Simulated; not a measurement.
# Mo2C: further runs on a relaxed guess, part 2 of 3

This session takes a relaxed cell of Mo2C and sets out to see whether it has a gap, which orbitals make up the states near it and how charge is shared, tighten the relaxation and test it by its phonons.

DFT PBE, scalar-relativistic, plane waves, PAW. The steps go on from the part before.

**4. Tight relaxation for the response runs, on the response runs' mesh and smearing**

Contents of input.yaml:

```yaml
crystal:
  lattice:
    - [1.4953853344, 0.8633611254, 4.8309888736]
    - [-1.4953853344, 0.8633611254, 4.8309888736]
    - [0.0, -1.7267222507, 4.8309888736]
  atoms:
    - { symbol: Mo, position: [0.7513808775, 0.7513808775, 0.7513808775] }
    - { symbol: Mo, position: [0.2486191225, 0.2486191225, 0.2486191225] }
    - { symbol: C, position: [0.0, 0.0, 0.0] }
basis:
  ecutwfc: 420
kpoints:
  mp_grid: { grid: [18, 18, 18] }
hamiltonian:
  xc: pbe
scf:
  occupations: { method: fermi_dirac, width: 0.15 }
output:
  forces: true
  stress: true
  eigenvalues: true
relax:
  adjacent_minimum: "off"
  f_tol: 0.001
  max_steps: 60
  cell: { stress_tol: 0.01 }
```

Started as:

```
> dft run input.yaml --threads 1 --pin off --max-ram 2048MiB --backend cpu --events-out ev --progress --plain --runs-dir out
```

The log of the run:

```text
Warning: RAYON_NUM_THREADS=1 ignored (pool sized by the plan → 1); use --threads N
basis.fft_grid_basis auto: the FFT boxes are laid along the combinations [[1, 0, -1], [0, 1, -1], [0, 0, 1]] of the cell's own vectors, 2.991, 2.991 and 5.130 Å long. The dense box has 20×20×36 points. Along the cell's own vectors, as sized, it would have 36×36×36, 3.24 times as many. Of the 12 symmetry operations that the crystal satisfies within crystal.symmetry.tolerance (time reversal apart; of a slab, those that keep its plane) the dense box along the cell's own vectors carries 12, and the one as laid loses 8 of those. basis.fft_grid_basis: typed keeps the cell's own vectors: state it where this run's energies or levels are differenced outside the engine with another run's, or held beside a run that keeps those vectors.
band count auto-derived: 21 (N_el = 32.0; filled up to band 16; 20 by the electrons, moments and atoms)
Engine: dft, aarch64-unknown-linux-gnu
Pseudopotentials: kind: paw
Pseudopotential: Mo, paw, valence charge 14, recommended cutoff 420 eV (normal), Mo.paw
Pseudopotential: C, paw, valence charge 4, recommended cutoff 420 eV (normal), C.paw
Functional definition: PBE
  parameter kappa = 0.804
  parameter beta = 0.06672455060314922
  exchange = pbe_x(kappa = kappa, mu = beta*pi^2/3)
  correlation = pbe_c(beta = beta)
Crystal: 3 atoms, lattice volume = 37.423 Å³
Basis set: ecut = 420 eV, 707 PW (Γ), FFT grids on a1−a3, a2−a3, a3, exchange–correlation on 40×40×72 points (8 copies of the dense FFT grid, shifted against one another)
Bands: 21, of which v1, the nominal top of the filled ones, is band 16 counted from 1 (15 counted from 0)
Symmetry: 12 space group operations
Space group: R-3m (ITA 166), of the structure as read, at distance tolerance 3.3e-5 Å
k-points: 580 of 5832
Non-local potential: Mo, projectors of the file, l = 0: 3, l = 1: 2, l = 2: 2, l = 3: 1
Non-local potential: C, projectors of the file, l = 0: 2, l = 1: 2, l = 2: 1
PAW form: soft (Blöchl's): semilocal exchange-correlation on the pseudo side does not see the compensation charge
PAW one-centre angular grid: Mo, 590 points (default); XC on 64 Gauss nodes
PAW one-centre angular grid: C, 110 points (default); XC on 64 Gauss nodes
Initial density: superposition of atomic densities (neutral atoms: chi_scale 0, normalization atom), corrected by the library's trained network
Initial wavefunctions: pseudopotential atomic-orbital guess
Functional: x = pbe(κ = 0.804, μ = 0.2195149727645171), c = pbe(β = 0.06672455060314922)
SCF iter   1: F=—  HF=-10163.266935 eV  |F-HF|=—  |Δ(HF+E_count)|=         —  Δρ=8.74e-3  dr2=1.71e-2  ethr=1.77e-3  ⟨swp⟩=5.0  Hψ=55190  notcnv=0
preconditioner: auto → Kerker (q_TF=auto, 2.658 Å⁻¹)  [metal: Δε(μ)=0.001 eV  Ē_g=6.842 eV  σ=0.150 eV  W_gap=0.00  n_scr=16 (ndim 8)  ℏωp=24.3 eV  f_vac=0.000  D(μ)=1.73/eV (n_scr^D=16)]
SCF iter   2: F=—  HF=-10163.265837 eV  |F-HF|=—  |Δ(HF+E_count)|=   1.10e-3  Δρ=4.77e-3  dr2=4.71e-3  ethr=5.34e-5  ⟨swp⟩=1.1  Hψ=16903  notcnv=0
SCF iter   3: F=—  HF=-10163.265759 eV  |F-HF|=—  |Δ(HF+E_count)|=   7.85e-5  Δρ=5.48e-4  dr2=6.61e-5  ethr=1.47e-5  ⟨swp⟩=2.2  Hψ=15129  notcnv=0
SCF iter   4: F=—  HF=-10163.265758 eV  |F-HF|=—  |Δ(HF+E_count)|=   3.56e-7  Δρ=8.12e-5  dr2=1.29e-6  ethr=2.07e-7  ⟨swp⟩=2.3  Hψ=16582  notcnv=0
iter 5 did not close the SCF: its close was put off for the readings that it lacked (scf_convergence_deferred on its scf_iter line)
SCF iter   5: F=-10163.265758 eV  HF=-10163.265758 eV  |F-HF|=2.14e-8  |Δ(HF+E_count)|=   1.90e-7  Δρ=1.77e-5  dr2=9.69e-8  ethr=4.02e-9  ⟨swp⟩=2.8  Hψ=23818  notcnv=0
SCF iter   6: F=-10163.265758 eV  HF=-10163.265758 eV  |F-HF|=7.00e-10  |Δ(HF+E_count)|=   1.50e-9  Δρ=3.85e-6  dr2=4.33e-9  ethr=3.03e-10  ⟨swp⟩=2.3  Hψ=42956  notcnv=0
SCF 1 converged in 6 iterations: F = -10163.265758 eV  dr2 = 4.33e-9
relax step   1: F+E_penalty+E_count = -10163.26575848 eV  Δ(F+E_penalty+E_count) = +0.000e0 eV  max|allowed force component| = 6.631e-2 eV/Å  Δτ_max = 0.0000 Å  P = +0.354 GPa  Ω = 37.423 Å³  (6 SCF iters, dr2 threshold 1.00e-7 eV, accepted)
Crystal: 3 atoms, lattice volume = 37.370 Å³
Initial density: handed on by an earlier stage of this run
Initial wavefunctions: those handed on with the density
iter 1 solved again at ethr=1.02e-6 eV; its pass at ethr=3.10e-3 eV (dr2=3.27e-4 eV) is discarded
SCF iter   1: F=—  HF=-10163.265593 eV  |F-HF|=—  |Δ(HF+E_count)|=         —  Δρ=8.31e-4  dr2=2.81e-4  ethr=1.02e-6  ⟨swp⟩=2.0  Hψ=65504  notcnv=0
preconditioner: auto → Kerker (q_TF=auto, 2.659 Å⁻¹)  [metal: Δε(μ)=0.002 eV  Ē_g=6.856 eV  σ=0.150 eV  W_gap=0.00  n_scr=16 (ndim 8)  ℏωp=24.3 eV  f_vac=0.000  D(μ)=1.75/eV (n_scr^D=16)]
SCF iter   2: F=—  HF=-10163.265559 eV  |F-HF|=—  |Δ(HF+E_count)|=   3.46e-5  Δρ=4.54e-4  dr2=8.79e-5  ethr=8.79e-7  ⟨swp⟩=2.0  Hψ=12859  notcnv=0
SCF iter   3: F=—  HF=-10163.265544 eV  |F-HF|=—  |Δ(HF+E_count)|=   1.44e-5  Δρ=8.19e-5  dr2=5.41e-6  ethr=2.75e-7  ⟨swp⟩=2.0  Hψ=13130  notcnv=0
iter 4 did not close the SCF: its close was put off for the readings that it lacked (scf_convergence_deferred on its scf_iter line)
SCF iter   4: F=-10163.265542 eV  HF=-10163.265543 eV  |F-HF|=1.58e-7  |Δ(HF+E_count)|=   1.61e-6  Δρ=2.29e-5  dr2=2.38e-7  ethr=1.69e-8  ⟨swp⟩=2.1  Hψ=14688  notcnv=0
iter 5 did not close the SCF: its close was put off for the readings that it lacked (scf_convergence_deferred on its scf_iter line)
SCF iter   5: F=-10163.265543 eV  HF=-10163.265543 eV  |F-HF|=4.14e-9  |Δ(HF+E_count)|=   6.85e-8  Δρ=5.26e-6  dr2=8.70e-9  ethr=7.45e-10  ⟨swp⟩=2.0  Hψ=16306  notcnv=0
SCF iter   6: F=-10163.265543 eV  HF=-10163.265543 eV  |F-HF|=7.82e-11  |Δ(HF+E_count)|=   2.49e-9  Δρ=1.19e-6  dr2=4.19e-10  ethr=2.72e-11  ⟨swp⟩=1.0  Hψ=35194  notcnv=0
SCF 2 converged in 6 iterations: F = -10163.265543 eV  dr2 = 4.19e-10
relax step   2: F+E_penalty+E_count = -10163.26554250 eV  Δ(F+E_penalty+E_count) = +2.160e-4 eV  max|allowed force component| = 6.792e-2 eV/Å  Δτ_max = 0.0050 Å  P = +0.393 GPa  Ω = 37.370 Å³  energy of the carried Pulay correction = +5.732e-5 eV  (6 SCF iters, dr2 threshold 3.00e-7 eV, rejected (line search))
Crystal: 3 atoms, lattice volume = 37.451 Å³
iter 1 solved again at ethr=1.35e-7 eV; its pass at ethr=3.10e-3 eV (dr2=4.32e-5 eV) is discarded
SCF iter   1: F=—  HF=-10163.265913 eV  |F-HF|=—  |Δ(HF+E_count)|=         —  Δρ=4.53e-4  dr2=4.57e-5  ethr=1.35e-7  ⟨swp⟩=3.1  Hψ=72779  notcnv=0
preconditioner: auto → Kerker (q_TF=auto, 2.658 Å⁻¹)  [metal: Δε(μ)=0.006 eV  Ē_g=6.850 eV  σ=0.150 eV  W_gap=0.01  n_scr=16 (ndim 8)  ℏωp=24.3 eV  f_vac=0.000  D(μ)=1.74/eV (n_scr^D=16)]
SCF iter   2: F=—  HF=-10163.265906 eV  |F-HF|=—  |Δ(HF+E_count)|=   6.97e-6  Δρ=2.73e-4  dr2=1.92e-5  ethr=1.35e-7  ⟨swp⟩=1.0  Hψ=12180  notcnv=0
SCF iter   3: F=—  HF=-10163.265904 eV  |F-HF|=—  |Δ(HF+E_count)|=   2.46e-6  Δρ=3.47e-5  dr2=8.80e-7  ethr=6.01e-8  ⟨swp⟩=2.1  Hψ=18650  notcnv=0
SCF iter   4: F=—  HF=-10163.265904 eV  |F-HF|=—  |Δ(HF+E_count)|=   1.77e-7  Δρ=7.74e-6  dr2=1.83e-8  ethr=2.75e-9  ⟨swp⟩=2.0  Hψ=15646  notcnv=0
SCF iter   5: F=—  HF=-10163.265904 eV  |F-HF|=—  |Δ(HF+E_count)|=   2.67e-9  Δρ=1.45e-6  dr2=1.31e-9  ethr=5.71e-11  ⟨swp⟩=2.0  Hψ=16944  notcnv=0
SCF iter   6: F=—  HF=-10163.265904 eV  |F-HF|=—  |Δ(HF+E_count)|=  1.78e-10  Δρ=3.72e-7  dr2=5.27e-11  ethr=4.09e-12  ⟨swp⟩=2.1  Hψ=16648  notcnv=0
SCF iter   7: F=—  HF=-10163.265904 eV  |F-HF|=—  |Δ(HF+E_count)|=  7.28e-12  Δρ=6.90e-8  dr2=1.50e-12  ethr=1.00e-12  ⟨swp⟩=1.0  Hψ=12180  notcnv=0
SCF iter   8: F=-10163.265904 eV  HF=-10163.265904 eV  |F-HF|=1.82e-12  |Δ(HF+E_count)|=  1.82e-12  Δρ=1.71e-8  dr2=1.24e-13  ethr=1.00e-12  ⟨swp⟩=5.0  Hψ=43309  notcnv=0
SCF 3 converged in 8 iterations: F = -10163.265904 eV  dr2 = 1.24e-13
relax step   3: F+E_penalty+E_count = -10163.26590383 eV  Δ(F+E_penalty+E_count) = -1.453e-4 eV  max|allowed force component| = 5.873e-4 eV/Å  Δτ_max = 0.0020 Å  P = -0.037 GPa  Ω = 37.451 Å³  energy of the carried Pulay correction = -3.104e-5 eV  (8 SCF iters, accepted)
Crystal: 3 atoms, lattice volume = 37.445 Å³
iter 1 solved again at ethr=7.63e-10 eV; its pass at ethr=3.10e-3 eV (dr2=2.44e-7 eV) is discarded
SCF iter   1: F=—  HF=-10163.265915 eV  |F-HF|=—  |Δ(HF+E_count)|=         —  Δρ=2.50e-5  dr2=2.07e-7  ethr=7.63e-10  ⟨swp⟩=3.3  Hψ=73656  notcnv=0
preconditioner: auto → Kerker (q_TF=auto, 2.658 Å⁻¹)  [metal: Δε(μ)=0.006 eV  Ē_g=6.851 eV  σ=0.150 eV  W_gap=0.01  n_scr=16 (ndim 8)  ℏωp=24.3 eV  f_vac=0.000  D(μ)=1.74/eV (n_scr^D=16)]
SCF iter   2: F=—  HF=-10163.265911 eV  |F-HF|=—  |Δ(HF+E_count)|=   4.02e-6  Δρ=1.36e-5  dr2=6.05e-8  ethr=6.47e-10  ⟨swp⟩=2.0  Hψ=12935  notcnv=0
iter 3 did not close the SCF: its close was put off for the readings that it lacked (scf_convergence_deferred on its scf_iter line)
SCF iter   3: F=-10163.265911 eV  HF=-10163.265911 eV  |F-HF|=1.72e-9  |Δ(HF+E_count)|=   1.16e-8  Δρ=2.21e-6  dr2=2.99e-9  ethr=1.89e-10  ⟨swp⟩=2.0  Hψ=15882  notcnv=0
iter 4 did not close the SCF: its close was put off for the readings that it lacked (scf_convergence_deferred on its scf_iter line)
SCF iter   4: F=-10163.265911 eV  HF=-10163.265911 eV  |F-HF|=9.09e-11  |Δ(HF+E_count)|=  5.42e-10  Δρ=4.12e-7  dr2=1.17e-10  ethr=9.35e-12  ⟨swp⟩=2.1  Hψ=16222  notcnv=0
iter 5 did not close the SCF: its close was put off for the readings that it lacked (scf_convergence_deferred on its scf_iter line)
SCF iter   5: F=-10163.265911 eV  HF=-10163.265911 eV  |F-HF|=1.82e-12  |Δ(HF+E_count)|=  1.46e-11  Δρ=9.08e-8  dr2=2.48e-12  ethr=1.00e-12  ⟨swp⟩=2.0  Hψ=13010  notcnv=0
SCF iter   6: F=-10163.265911 eV  HF=-10163.265911 eV  |F-HF|=1.82e-12  |Δ(HF+E_count)|=  1.82e-12  Δρ=2.06e-8  dr2=2.26e-13  ethr=1.00e-12  ⟨swp⟩=1.3  Hψ=26896  notcnv=0
SCF 4 converged in 6 iterations: F = -10163.265911 eV  dr2 = 2.26e-13
relax step   4: F+E_penalty+E_count = -10163.26591128 eV  Δ(F+E_penalty+E_count) = -7.449e-6 eV  max|allowed force component| = 6.317e-5 eV/Å  Δτ_max = 0.0001 Å  P = +0.003 GPa  Ω = 37.445 Å³  energy of the carried Pulay correction = -2.457e-5 eV  (6 SCF iters, dr2 threshold 5.51e-9 eV, accepted)
Initial wavefunctions: pseudopotential atomic-orbital guess (no wavefunctions were taken with the density)
iter 1 solved again at ethr=1.06e-7 eV; its pass at ethr=3.10e-3 eV (dr2=3.40e-5 eV) is discarded
SCF iter   1: F=—  HF=-10163.265937 eV  |F-HF|=—  |Δ(HF+E_count)|=         —  Δρ=3.05e-6  dr2=2.18e-9  ethr=1.06e-7  ⟨swp⟩=2.8  Hψ=81972  notcnv=0
eigensolver tolerance schedule: the retry pair's looser diagonalisation over-reported the residual by 15612.90 of it (diagonalisation noise at 1.15 of the residual, at the tolerance the schedule requests for it); recorded, not acted on — ethr = c·dr2/N_el stays at c = 1.0e-1
SCF iter   2: F=—  HF=-10163.265932 eV  |F-HF|=—  |Δ(HF+E_count)|=   4.10e-6  Δρ=1.73e-6  dr2=7.93e-10  ethr=6.80e-12  ⟨swp⟩=3.5  Hψ=27917  notcnv=0
SCF iter   3: F=—  HF=-10163.265932 eV  |F-HF|=—  |Δ(HF+E_count)|=  9.09e-12  Δρ=1.15e-6  dr2=3.01e-10  ethr=2.48e-12  ⟨swp⟩=1.6  Hψ=12614  notcnv=0
iter 4 did not close the SCF: its close was put off for the readings that it lacked (scf_convergence_deferred on its scf_iter line)
SCF iter   4: F=-10163.265932 eV  HF=-10163.265932 eV  |F-HF|=0.00e0  |Δ(HF+E_count)|=  2.00e-11  Δρ=9.14e-8  dr2=9.79e-13  ethr=1.00e-12  ⟨swp⟩=2.0  Hψ=15548  notcnv=0
iter 5 did not close the SCF: its close was put off for the readings that it lacked (scf_convergence_deferred on its scf_iter line)
SCF iter   5: F=-10163.265932 eV  HF=-10163.265932 eV  |F-HF|=3.64e-12  |Δ(HF+E_count)|=    0.00e0  Δρ=2.44e-8  dr2=1.74e-13  ethr=1.00e-12  ⟨swp⟩=1.0  Hψ=12180  notcnv=0
iter 6 did not close the SCF: its close was put off for the readings that it lacked (scf_convergence_deferred on its scf_iter line)
SCF iter   6: F=-10163.265932 eV  HF=-10163.265932 eV  |F-HF|=0.00e0  |Δ(HF+E_count)|=    0.00e0  Δρ=2.56e-9  dr2=4.44e-15  ethr=1.00e-12  ⟨swp⟩=1.0  Hψ=12180  notcnv=0
iter 7 did not close the SCF: its close was put off for the readings that it lacked (scf_convergence_deferred on its scf_iter line)
SCF iter   7: F=-10163.265932 eV  HF=-10163.265932 eV  |F-HF|=1.82e-12  |Δ(HF+E_count)|=    0.00e0  Δρ=2.05e-9  dr2=1.80e-15  ethr=1.00e-12  ⟨swp⟩=1.0  Hψ=12180  notcnv=0
SCF iter   8: F=-10163.265932 eV  HF=-10163.265932 eV  |F-HF|=1.82e-12  |Δ(HF+E_count)|=  3.64e-12  Δρ=5.83e-10  dr2=1.72e-16  ethr=1.00e-12  ⟨swp⟩=2.0  Hψ=30340  notcnv=0
SCF 5 converged in 8 iterations: F = -10163.265932 eV  dr2 = 1.72e-16
relax step   5: F+E_penalty+E_count = -10163.26593246 eV  Δ(F+E_penalty+E_count) = -2.118e-5 eV  max|allowed force component| = 6.617e-5 eV/Å  Δτ_max = 0.0000 Å  P = +0.003 GPa  Ω = 37.445 Å³  stress off target by 4.26e-3 GPa  SCF on the basis re-selected at this cell (its energy is not comparable with the rows above)  (8 SCF iters)
basis re-selected at this cell: Δ(F+E_penalty+E_count) = -2.118e-5 eV, ΔP = +0.001 GPa vs the last step (what re-selecting the basis moved, of the pressure what is left beyond the Pulay correction that the steps carried, after the strain that the cell walked since its last selection, with what the two solves' SCF thresholds leave and, on support functions, any second-order correction that the steps lacked; it is no measure of the basis error at this ecutwfc). This SCF's stress stands 4.26e-3 GPa from its target on what of the cell is left free (relax.cell.stress_tol is 1.00e-2 GPa) and its largest allowed force component is 6.62e-5 eV/Å (relax.f_tol is 1.00e-3 eV/Å): within both
SCF converged after 8 iterations
Free energy (F): -10163.265932 eV
Harris-Foulkes:  -10163.265932 eV  (|F-HF|=1.82e-12)
Internal energy: -10163.135083 eV  (E = F + TS)
E sigma→0 (E₀):  -10163.200508 eV
Entropy (-TS):   -0.130850 eV (-43.617 meV/atom)
Fermi energy:    19.573296 eV
--- Per-component energies (eV) ---
  E_band       = -112.376171
  E_kinetic    = 971.314761
  E_local      = -1724.523841  (includes V_loc(G=0)·N_el)
  E_nonlocal   = 310.998525
  E_hartree    = 570.892962
  E_xc         = -415.851532
  E_vxc        = -518.746547  (∫ρ·V_xc dr)
  E_paw        = -6500.830695  (= ΣΔE_a)
  E_vpaw       = -293.205055  (= ΣTr[D̂ρ^β])
  E_aug_tail   = 0.000061  (compensation charges beyond the density's cutoff)
  E_ewald      = -3375.135325
  E_smearing   = -0.130850  (= −TS)
  E_closure    = 0.000000  (closes the sum)
  Σ components = -10163.265932   (vs F -10163.265932, Δ=0.00e0)
--- Forces (eV/Å), atoms counted from 1 ---
  atom   1  Mo    -0.00000000    -0.00000000    -0.00006617
  atom   2  Mo     0.00000000     0.00000000     0.00006617
  atom   3  C      0.00000000     0.00000000     0.00000000
  max |Σ_I F_I| component: 9.25e-18 eV/Å
--- Stress (GPa, compression-positive) ---
        0.004258       0.000000      -0.000000
        0.000000       0.004258      -0.000000
       -0.000000      -0.000000       0.001010
  P = ⅓ Tr σ = 0.0032 GPa (0.032 kbar)
--- Band table (eV; the first three rows and the last of 580) ---
  k-point 0: bands = ["-41.6822", "-41.5496", "-16.1903", "-15.4616", "-15.4616", "-15.3529", "-15.3529", "-15.2837", "6.7662", "12.6567", "15.0725", "15.0725", "17.0447", "18.0444", "18.0444", "18.2770", "20.0195", "20.0195", "21.5025", "21.5025", "22.1177"]
  k-point 1: bands = ["-41.6788", "-41.5482", "-16.1805", "-15.4810", "-15.4654", "-15.3745", "-15.3584", "-15.2873", "6.8145", "12.7324", "14.9105", "15.0974", "17.1231", "17.9673", "18.1006", "18.3324", "19.7670", "20.0190", "21.4932", "21.5298", "22.2983"]
  k-point 2: bands = ["-41.6689", "-41.5442", "-16.1518", "-15.5363", "-15.4763", "-15.4362", "-15.3741", "-15.2984", "6.9506", "12.9482", "14.5518", "15.1634", "17.2250", "17.7470", "18.2628", "18.4799", "19.2463", "20.0443", "21.4582", "21.5851", "22.7238"]
  k-point 579: bands = ["-41.6203", "-41.6124", "-15.7701", "-15.7287", "-15.4176", "-15.4176", "-15.3977", "-15.3977", "7.1463", "12.3842", "15.3533", "15.3533", "16.7215", "17.7606", "18.3576", "18.3576", "19.7952", "19.7952", "20.1479", "20.1479", "22.5825"]
--- Relaxed structure (4 steps of the walk, 3 accepted, 1 SCFs on fresh bases) ---
  F+E_penalty+E_count = -10163.26593246 eV   max|allowed force component| = 6.617e-5 eV/Å   (the final SCF, on the basis selected at the relaxed cell)
  cell:  # Å, volume = 37.4450 Å³
    - [1.4960007274274711, 0.8637164227047892, 4.829916396075338]
    - [-1.4960007274274711, 0.8637164227047892, 4.829916396075338]
    - [2.5172356665130107e-34, -1.7274328453595895, 4.829916396084277]
  atoms:
    - { symbol: Mo, position: [0.7515273580189583, 0.7515273580189583, 0.7515273580189582] }
    - { symbol: Mo, position: [0.24847264198104174, 0.24847264198104174, 0.24847264198104171] }
    - { symbol: C, position: [5.076873197494639e-32, 5.075486899565125e-32, -1.0152304727368845e-31] }
```

Wall time 1.8 min (1 thread of Arm Neoverse V2, shared host); peak memory 0.65 GiB.

Step by step:

```
step  E - E(step 1) (eV/cell)  largest force component (eV/Å)  pressure (GPa)  volume (Å³)
   1                   0.0000                          0.0663            0.35        37.42
   2                   0.0002                          0.0679            0.39        37.37
   3                  -0.0001                          0.0006           -0.04        37.45
   4                  -0.0002                          0.0001            0.00        37.45
   5                  -0.0002                          0.0001            0.00        37.45
```

Step 1 is the start. Step 5 repeats the geometry before it on a plane-wave basis chosen anew for that cell, so its energy need not be comparable with the rows above. Step 2 was tried and not accepted.

Lengths and angles in the start's conventional setting:

|  | before | after | change |
| --- | --- | --- | --- |
| a (Å) | 2.991 | 2.992 | 0.0 % |
| b (Å) | 2.991 | 2.992 | 0.0 % |
| c (Å) | 14.493 | 14.490 | 0.0 % |
| volume (Å³/atom) | 12.47 | 12.48 | +0.1 % |
| shortest distance (Å) | 2.119 | 2.120 | +0.1 % |
| space group (0.01 Å) | R-3m | R-3m | same |

Forces and stress were held to the start's 12 operations: a distortion of lower symmetry was not tested.

[end of part 2 of 3]
